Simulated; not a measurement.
**HSO3F: single points about a listed cell**

A set of self-consistent runs on HSO3F under further strains and shifts, distortions that keep the symmetry, to map its energy surface near the listed cell.

Method: DFT PBE+D3(BJ), scalar-relativistic, plane waves, PAW.

1 further run of the same task is left out (it didn't finish).

## 1. The starting structure

Symmetry: P2_12_12_1, No. 19, orthorhombic system. Conventional cell: a = 5.976 Å, b = 8.317 Å, c = 9.217 Å, α = 90.00°, β = 90.00°, γ = 90.00°. H (site symmetry 1) has 1 O at 0.99 Å as nearest neighbours. Around S (site symmetry 1) lie 2 O at 1.45 Å. O (site symmetry 1) is surrounded by 1 H at 0.99 Å. O (site symmetry 1) is surrounded by 1 S at 1.45 Å. Around F (site symmetry 1) lie 1 O at 1.46 Å.

As a file:

```cif
data_structure
_symmetry_space_group_name_H-M 'P2_12_12_1'
_symmetry_Int_Tables_number 19
_cell_length_a 5.9755
_cell_length_b 8.3171
_cell_length_c 9.2166
_cell_angle_alpha 90.000
_cell_angle_beta 90.000
_cell_angle_gamma 90.000
_cell_volume 458.05
loop_
_atom_site_label
_atom_site_type_symbol
_atom_site_symmetry_multiplicity
_atom_site_Wyckoff_symbol
_atom_site_fract_x
_atom_site_fract_y
_atom_site_fract_z
_atom_site_occupancy
H1 H 4 a 0.18478 0.64387 0.72807 1
S1 S 4 a 0.79374 0.53945 0.04028 1
O1 O 4 a 0.77407 0.14222 0.87594 1
O2 O 4 a 0.84619 0.53246 0.88676 1
O3 O 4 a 0.79129 0.69715 0.10733 1
F1 F 4 a 0.31395 0.52789 0.09332 1
```

The structure comes from the Materials Project (structure only).

## 2. Reference: the cell as listed

input.yaml

```yaml
crystal:
  lattice:
    - [5.975518, 0.0, 0.0]
    - [0.0, 8.317107, 0.0]
    - [0.0, 0.0, 9.216564]
  atoms:
    - { symbol: H, position: [0.184776, 0.643869, 0.728075] }
    - { symbol: H, position: [0.315224, 0.356131, 0.228075] }
    - { symbol: H, position: [0.684776, 0.856131, 0.271925] }
    - { symbol: H, position: [0.815224, 0.143869, 0.771925] }
    - { symbol: S, position: [0.793742, 0.53945, 0.040282] }
    - { symbol: S, position: [0.706258, 0.46055, 0.540282] }
    - { symbol: S, position: [0.293742, 0.96055, 0.959718] }
    - { symbol: S, position: [0.206258, 0.03945, 0.459718] }
    - { symbol: O, position: [0.774067, 0.142224, 0.87594] }
    - { symbol: O, position: [0.725933, 0.857776, 0.37594] }
    - { symbol: O, position: [0.274067, 0.357776, 0.12406] }
    - { symbol: O, position: [0.225933, 0.642224, 0.62406] }
    - { symbol: O, position: [0.846186, 0.532458, 0.886762] }
    - { symbol: O, position: [0.653814, 0.467542, 0.386762] }
    - { symbol: O, position: [0.346186, 0.967542, 0.113238] }
    - { symbol: O, position: [0.153814, 0.032458, 0.613238] }
    - { symbol: O, position: [0.791287, 0.697146, 0.107332] }
    - { symbol: O, position: [0.708713, 0.302854, 0.607332] }
    - { symbol: O, position: [0.291287, 0.802854, 0.892668] }
    - { symbol: O, position: [0.208713, 0.197146, 0.392668] }
    - { symbol: F, position: [0.313949, 0.527888, 0.09332] }
    - { symbol: F, position: [0.186051, 0.472112, 0.59332] }
    - { symbol: F, position: [0.813949, 0.972112, 0.90668] }
    - { symbol: F, position: [0.686051, 0.027888, 0.40668] }
basis:
  ecutwfc: 420
kpoints:
  mp_grid: { grid: [6, 4, 4] }
hamiltonian:
  xc: pbe
  dispersion: d3bj
scf:
  occupations: { method: gaussian, width: 0.02 }
output:
  forces: true
  stress: true
  eigenvalues: true
  populations: true
  write_density: true
  write_potential: true
  elf: true
  volumetric_format: npy
```

On the command line:

```
$ dft run input.yaml --threads 4 --pin off --max-ram 7168MiB --backend cpu --events-out ev --progress --plain --runs-dir out
```

Standard output, cut to the lines that bear on the results:

```text
Warning: RAYON_NUM_THREADS=4 ignored (pool sized by the plan → 4); use --threads N
[...]
Pseudopotentials: kind: paw
Pseudopotential: H, paw, valence charge 1, recommended cutoff 420 eV (normal), H.paw
Pseudopotential: S, paw, valence charge 6, recommended cutoff 420 eV (normal), S.paw
Pseudopotential: O, paw, valence charge 6, recommended cutoff 420 eV (normal), O.paw
Pseudopotential: F, paw, valence charge 7, recommended cutoff 420 eV (normal), F.paw
Functional definition: PBE
[...]
Crystal: 24 atoms, lattice volume = 458.054 Å³
Basis set: ecut = 420 eV, 8899 PW (Γ), exchange–correlation on 80×120×128 points (8 copies of the dense FFT grid, shifted against one another)
Bands: 88, of which v1, the nominal top of the filled ones, is band 64 counted from 1 (63 counted from 0)
Symmetry: 4 space group operations
[...]
WARN: The input density's exchange-correlation potential varies sharply where the density is thin. Do not read a vacuum level from v_tot or v_xc, or from such a field of the output density. On a cell that repeats whose density bears no net charge and no dipole along the vacuum's axis use [...]
--- Stress (GPa, compression-positive) ---
       -0.331654       0.000000       0.000000
        0.000000      -0.144225       0.000000
        0.000000       0.000000       0.244969
  P = ⅓ Tr σ = -0.0770 GPa (-0.770 kbar)
--- Band table (eV; the first three rows and the last of 36) ---
[...]
--- Löwdin populations: 24 sites ---
  site symbol       q [e]
     0      H      0.5618
     1      H      0.5618
     2      H      0.5618
     3      H      0.5618
     4      S      4.4147
     5      S      4.4147
     6      S      4.4147
     7      S      4.4147
     8      O      6.2335
     9      O      6.2335
    10      O      6.2335
    11      O      6.2335
    12      O      6.5884
    13      O      6.5884
    14      O      6.5884
    15      O      6.5884
    16      O      6.5931
    17      O      6.5931
    18      O      6.5931
    19      O      6.5931
    20      F      7.1395
    21      F      7.1395
    22      F      7.1395
    23      F      7.1395
  spilling = 0.014654 (of n_electrons = 128.000000)
```

Wall time 96 s (4 threads of Arm Neoverse N1, shared host); peak memory 1.6 GiB.

Site by site:

```tsv
atom	Löwdin electrons
H1	0.56
H2	0.56
H3	0.56
H4	0.56
S5	4.41
S6	4.41
S7	4.41
S8	4.41
O9	6.23
O10	6.23
O11	6.23
O12	6.23
O13	6.59
O14	6.59
O15	6.59
O16	6.59
O17	6.59
O18	6.59
O19	6.59
O20	6.59
F21	7.14
F22	7.14
F23	7.14
F24	7.14
```

The Löwdin counts miss 1.88 of the 128 electrons, which the atomic orbitals do not span, so they are no charges.

Density in a lattice plane of the grid's cell (edges 8.32 and 9.22 Å, at 0.206 of the third edge), which holds H and S and O and F.

Ten even steps from ' ' (0.00 e/Å³) to '@' (10.91 e/Å³):
```
..                                          
                                  ..::..    
                                  ....      
                                            
                                            
                            ::..            
::::..              ::::  ::++--            
--==..            ::@@**..::++--            
..::..            ..==--    ..              
                                            
    ....::..                                
..  ..--**++..                              
      ..----                                
                                            
                                            
                                            
              ..--..                        
              ::--..  ....                  
                                            
                                            
```
Columns run along the first of these edges and rows up along the second, over one cell in 22 and 20 even steps from the bottom left corner. Atoms in the plane (fractional): H at (0.64, 0.73), S at (0.04, 0.46), O at (0.64, 0.62), O at (0.20, 0.39), F at (0.47, 0.59).

ELF in the same plane.

Ten even steps from '0' (0.00) to '9' (0.98):
```
9996000000000003777766
9997100000000005887757
7862000000000002788733
0000000000000220157510
0110000001001898101000
7775200025521798300015
8887300048874556510068
7676200047656568830158
7873000027884389720025
4344454004772035300146
6047788500220000001699
9567368710000000002899
8457888500000000001589
1126873000000000000001
0001200254000000000000
3200002686103310000234
6520015887247630001466
6520027987268730000356
5310016883178620000256
7751002420045200243456
```
Columns run along the first of these edges and rows up along the second, over one cell in 22 and 20 even steps from the bottom left corner. Atoms in the plane (fractional): H at (0.64, 0.73), S at (0.04, 0.46), O at (0.64, 0.62), O at (0.20, 0.39), F at (0.47, 0.59).

Both are smooth fields of the valence electrons: close to the nuclei they are not physical.

Maxima of ELF outside the ion cores: 1.00 at H; 1.00 beside S, off the lines to its neighbours, 0.8 Å from S; 0.94 beside O, off the lines to its neighbours, 0.6 Å from O.

## 3. Changing settings: accuracy low

Edit input.yaml of step 2 so:

```diff
@@ -41,8 +41,4 @@
   forces: true
+  eigenvalues: true
   stress: true
-  eigenvalues: true
-  populations: true
-  write_density: true
-  write_potential: true
-  elf: true
-  volumetric_format: npy
+accuracy: low
```

On the command line:

```
$ dft run input.yaml --threads 4 --pin off --max-ram 7168MiB --backend cpu --events-out ev --progress --plain --runs-dir out
```

Standard output:

```text
Warning: RAYON_NUM_THREADS=4 ignored (pool sized by the plan → 4); use --threads N
Engine: dft, aarch64-unknown-linux-gnu
[... 6 set-up lines as earlier in the session ...]
  parameter kappa = 0.804
  parameter beta = 0.06672455060314922
  exchange = pbe_x(kappa = kappa, mu = beta*pi^2/3)
  correlation = pbe_c(beta = beta)
Crystal: 24 atoms, lattice volume = 458.054 Å³
Basis set: ecut = 420 eV, 8899 PW (Γ), exchange–correlation on 80×120×128 points (8 copies of the dense FFT grid, shifted against one another)
Bands: 88, of which v1, the nominal top of the filled ones, is band 64 counted from 1 (63 counted from 0)
[... 1 set-up line as earlier in the session ...]
Space group: P212121 (ITA 19), of the structure as read, at distance tolerance 7.7e-5 Å
k-points: 36 of 96 (time reversal used)
Non-local potential: H, projectors of the file, l = 0: 2, l = 1: 1
Non-local potential: S, projectors of the file, l = 0: 2, l = 1: 2, l = 2: 2
Non-local potential: O, projectors of the file, l = 0: 2, l = 1: 2, l = 2: 1
Non-local potential: F, projectors of the file, l = 0: 2, l = 1: 2, l = 2: 1
PAW form: soft (Blöchl's): semilocal exchange-correlation on the pseudo side does not see the compensation charge
PAW one-centre angular grid: H, 110 points (default); XC on 64 Gauss nodes
PAW one-centre angular grid: S, 110 points (default); XC on 64 Gauss nodes
PAW one-centre angular grid: O, 110 points (default); XC on 64 Gauss nodes
PAW one-centre angular grid: F, 110 points (default); XC on 64 Gauss nodes
Initial density: superposition of atomic densities (neutral atoms: chi_scale 0, normalization atom), corrected by the library's trained network
Initial wavefunctions: pseudopotential atomic-orbital guess
Functional: x = pbe(κ = 0.804, μ = 0.2195149727645171), c = pbe(β = 0.06672455060314922)
SCF iter   1: F=—  HF=-13691.828746 eV  |F-HF|=—  |Δ(HF+E_count)|=         —  Δρ=5.72e-3  dr2=6.59e-2  ethr=1.77e-3  ⟨swp⟩=6.0  Hψ=14187  notcnv=0  defer=99
preconditioner: auto → Resta (q_TF=auto, 2.206 Å⁻¹)  ε∞=3.0  [insulator: Δε(μ)=3.129 eV  Ē_g=13.538 eV  σ=0.020 eV  W_gap=1.00  n_scr=74 (ndim 8)  ℏωp=19.0 eV  f_vac=0.312  D(μ)=0.00/eV (n_scr^D=0)  ε∞_Penn≈3.0  vacuum switching on, ρ_ref=1.3e-2 e/Å³]
SCF iter   2: F=—  HF=-13691.810133 eV  |F-HF|=—  |Δ(HF+E_count)|=   1.86e-2  Δρ=2.72e-3  dr2=1.54e-2  ethr=5.15e-5  ⟨swp⟩=3.0  Hψ=6277  notcnv=0  defer=576
SCF iter   3: F=—  HF=-13691.812514 eV  |F-HF|=—  |Δ(HF+E_count)|=   2.38e-3  Δρ=1.39e-3  dr2=5.44e-3  ethr=1.20e-5  ⟨swp⟩=2.0  Hψ=4896  notcnv=0  defer=108
automatic band count: iteration 3 solves 75 bands in place of 88: the levels show a gap, and the empty bands left out lie too high to hold charge; the band table lists the bands solved (type scf.n_extra_bands for more)
SCF iter   4: F=—  HF=-13691.812279 eV  |F-HF|=—  |Δ(HF+E_count)|=   2.35e-4  Δρ=3.67e-4  dr2=4.74e-4  ethr=4.25e-6  ⟨swp⟩=2.0  Hψ=4464  notcnv=0  defer=108
SCF iter   5: F=—  HF=-13691.812252 eV  |F-HF|=—  |Δ(HF+E_count)|=   2.74e-5  Δρ=1.78e-4  dr2=9.91e-5  ethr=3.70e-7  ⟨swp⟩=2.0  Hψ=4464  notcnv=0  defer=108
SCF iter   6: F=—  HF=-13691.811325 eV  |F-HF|=—  |Δ(HF+E_count)|=   9.27e-4  Δρ=5.12e-5  dr2=9.61e-6  ethr=7.74e-8  ⟨swp⟩=2.1  Hψ=4242  notcnv=0  defer=108
SCF iter   7: F=—  HF=-13691.811328 eV  |F-HF|=—  |Δ(HF+E_count)|=   3.15e-6  Δρ=1.39e-5  dr2=7.68e-7  ethr=7.51e-9  ⟨swp⟩=2.9  Hψ=5744  notcnv=0  defer=108
SCF iter   8: F=—  HF=-13691.811328 eV  |F-HF|=—  |Δ(HF+E_count)|=   4.19e-7  Δρ=6.54e-6  dr2=1.67e-7  ethr=6.00e-10  ⟨swp⟩=2.0  Hψ=4320  notcnv=0  defer=108
SCF iter   9: F=-13691.811328 eV  HF=-13691.811328 eV  |F-HF|=6.87e-8  |Δ(HF+E_count)|=   2.79e-9  Δρ=4.32e-6  dr2=8.04e-8  ethr=7.81e-11  ⟨swp⟩=10.7  Hψ=10797  notcnv=0
SCF 1 converged in 9 iterations: F = -13691.811328 eV  dr2 = 8.04e-8
SCF converged after 9 iterations
Free energy (F): -13691.811328 eV
Harris-Foulkes:  -13691.811328 eV  (|F-HF|=6.87e-8)
Internal energy: -13691.811328 eV  (E = F + TS)
E sigma→0 (E₀):  -13691.811328 eV
Fermi energy:    -0.639817 eV
--- Per-component energies (eV) ---
  E_band       = -1271.669588
  E_kinetic    = 3380.570769
  E_local      = -11587.394110  (includes V_loc(G=0)·N_el)
  E_nonlocal   = 993.947613
  E_hartree    = 4276.726722
  E_xc         = -1606.410821
  E_vxc        = -1904.111307  (∫ρ·V_xc dr)
  E_paw        = -5095.570808  (= ΣΔE_a)
  E_vpaw       = -708.173434  (= ΣTr[D̂ρ^β])
  E_aug_tail   = 0.031639  (compensation charges beyond the density's cutoff)
  E_ewald      = -4052.495556
  E_disp       = -1.216778  (pairwise vdW)
  E_smearing   = -0.000000  (= −TS)
  E_closure    = -0.000000  (closes the sum)
  Σ components = -13691.811328   (vs F -13691.811328, Δ=0.00e0)
--- Forces (eV/Å), atoms counted from 1 ---
  atom   1  H      0.06022744     0.02592848    -0.09987601
  atom   2  H     -0.06022744    -0.02592848    -0.09987601
  atom   3  H      0.06022744    -0.02592848     0.09987601
  atom   4  H     -0.06022744     0.02592848     0.09987601
  atom   5  S     -0.02248142    -0.32679223     0.06388738
  atom   6  S      0.02248142     0.32679223     0.06388738
  atom   7  S     -0.02248142     0.32679223    -0.06388738
  atom   8  S      0.02248142    -0.32679223    -0.06388738
  atom   9  O      0.05859808    -0.24993644    -0.04268677
  atom  10  O     -0.05859808     0.24993644    -0.04268677
  atom  11  O      0.05859808     0.24993644     0.04268677
  atom  12  O     -0.05859808    -0.24993644     0.04268677
  atom  13  O      0.08161094    -0.00914571    -0.26822554
  atom  14  O     -0.08161094     0.00914571    -0.26822554
  atom  15  O      0.08161094     0.00914571     0.26822554
  atom  16  O     -0.08161094    -0.00914571     0.26822554
  atom  17  O      0.01466907     0.38222171     0.16827234
  atom  18  O     -0.01466907    -0.38222171     0.16827234
  atom  19  O      0.01466907    -0.38222171    -0.16827234
  atom  20  O     -0.01466907     0.38222171    -0.16827234
  atom  21  F     -0.03743990    -0.29038572     0.07875231
  atom  22  F      0.03743990     0.29038572     0.07875231
  atom  23  F     -0.03743990     0.29038572    -0.07875231
  atom  24  F      0.03743990    -0.29038572    -0.07875231
  max |Σ_I F_I| component: 5.55e-17 eV/Å
--- Stress (GPa, compression-positive) ---
       -0.331652       0.000000       0.000000
        0.000000      -0.144231       0.000000
        0.000000       0.000000       0.244973
  P = ⅓ Tr σ = -0.0770 GPa (-0.770 kbar)
--- Band table (eV; the first three rows and the last of 36) ---
  k-point 0: bands = ["-26.0468", "-26.0436", "-26.0433", "-26.0429", "-23.4346", "-23.4141", "-23.4123", "-23.3877", "-20.9841", "-20.9752", "-20.9462", "-20.9356", "-19.2166", "-19.2152", "-19.2118", "-19.2114", "-10.7489", "-10.6957", "-10.6303", "-10.5802", "-9.0015", "-8.9470", "-8.9385", "-8.9237", "-7.3443", "-7.2461", "-7.1701", "-7.1475", "-7.1326", "-7.0577", "-7.0544", "-6.9584", "-6.9065", "-6.8748", "-6.7680", "-6.7431", "-6.7099", "-6.7075", "-6.4730", "-6.4224", "-5.8252", "-5.7822", "-5.7790", "-5.7764", "-4.1151", "-4.1026", "-4.0663", "-3.9932", "-3.9779", "-3.9396", "-3.9354", "-3.9163", "-3.4686", "-3.4679", "-3.1492", "-3.1187", "-2.9911", "-2.7514", "-2.7200", "-2.5924", "-2.1964", "-2.1665", "-2.1572", "-2.1512", "0.9252", "1.0284", "1.0551", "1.1157", "1.5025", "1.5275", "1.5659", "1.5785", "4.4449", "4.7484", "4.8991"]
  k-point 1: bands = ["-26.0464", "-26.0441", "-26.0434", "-26.0428", "-23.4316", "-23.4171", "-23.4087", "-23.3913", "-20.9786", "-20.9692", "-20.9518", "-20.9413", "-19.2159", "-19.2147", "-19.2124", "-19.2119", "-10.7330", "-10.6792", "-10.6494", "-10.5974", "-8.9956", "-8.9591", "-8.9346", "-8.9221", "-7.3366", "-7.2664", "-7.1540", "-7.1441", "-7.1017", "-7.0411", "-7.0405", "-6.9444", "-6.9143", "-6.8859", "-6.7820", "-6.7455", "-6.7307", "-6.6503", "-6.5326", "-6.4627", "-5.8209", "-5.7944", "-5.7758", "-5.7699", "-4.1136", "-4.1072", "-4.0467", "-3.9854", "-3.9772", "-3.9561", "-3.9362", "-3.9168", "-3.4258", "-3.4065", "-3.1957", "-3.1643", "-2.9547", "-2.7636", "-2.7249", "-2.6114", "-2.1958", "-2.1716", "-2.1633", "-2.1499", "0.9393", "1.0121", "1.0637", "1.1066", "1.5035", "1.5201", "1.5695", "1.5777", "4.5177", "4.7601", "5.0100"]
  k-point 2: bands = ["-26.0453", "-26.0453", "-26.0431", "-26.0431", "-23.4244", "-23.4244", "-23.4001", "-23.4001", "-20.9653", "-20.9653", "-20.9552", "-20.9552", "-19.2145", "-19.2145", "-19.2130", "-19.2130", "-10.6928", "-10.6928", "-10.6387", "-10.6387", "-8.9795", "-8.9795", "-8.9264", "-8.9264", "-7.3082", "-7.3082", "-7.1409", "-7.1409", "-7.0369", "-7.0369", "-7.0055", "-7.0055", "-6.8754", "-6.8754", "-6.7989", "-6.7989", "-6.6556", "-6.6556", "-6.5530", "-6.5530", "-5.8092", "-5.8092", "-5.7702", "-5.7702", "-4.1110", "-4.1110", "-4.0068", "-4.0068", "-3.9715", "-3.9715", "-3.9268", "-3.9268", "-3.3099", "-3.3099", "-3.2800", "-3.2800", "-2.8624", "-2.8624", "-2.6648", "-2.6648", "-2.1887", "-2.1887", "-2.1560", "-2.1560", "0.9746", "0.9746", "1.0850", "1.0850", "1.5089", "1.5089", "1.5747", "1.5747", "4.6808", "4.6808", "5.2617"]
  k-point 35: bands = ["-26.0433", "-26.0433", "-26.0433", "-26.0433", "-23.4141", "-23.4141", "-23.4141", "-23.4141", "-20.9597", "-20.9597", "-20.9597", "-20.9597", "-19.2143", "-19.2143", "-19.2143", "-19.2143", "-10.6820", "-10.6820", "-10.6820", "-10.6820", "-8.9554", "-8.9554", "-8.9554", "-8.9554", "-7.1904", "-7.1904", "-7.1904", "-7.1904", "-6.9386", "-6.9386", "-6.9386", "-6.9386", "-6.7443", "-6.7443", "-6.7443", "-6.7443", "-6.6096", "-6.6096", "-6.6096", "-6.6096", "-5.9889", "-5.9889", "-5.9889", "-5.9889", "-4.1178", "-4.1178", "-4.1178", "-4.1178", "-3.9022", "-3.9022", "-3.9022", "-3.9022", "-3.3012", "-3.3012", "-3.3012", "-3.3012", "-2.6818", "-2.6818", "-2.6818", "-2.6818", "-2.2133", "-2.2133", "-2.2133", "-2.2133", "0.9170", "0.9170", "0.9170", "0.9170", "1.5610", "1.5610", "1.5610", "1.5610", "5.0881", "5.0881", "5.0881"]
```

It took 61 s on 4 threads of Arm Neoverse N1, shared host; peak memory 1.6 GiB.

```tsv
run	ending	energy change	pressure (GPa)	gap (eV)	force (eV/Å)	cycles	time
step 2	converged	0	-0.1	2.99	0.42	9	96 s
variant	converged	0.0 meV/atom	-0.1	2.99	0.42	9	61 s
```

The changed keys (accuracy) make no visible difference here (energy 0.0 meV/atom).

[end of part 1 of 3]
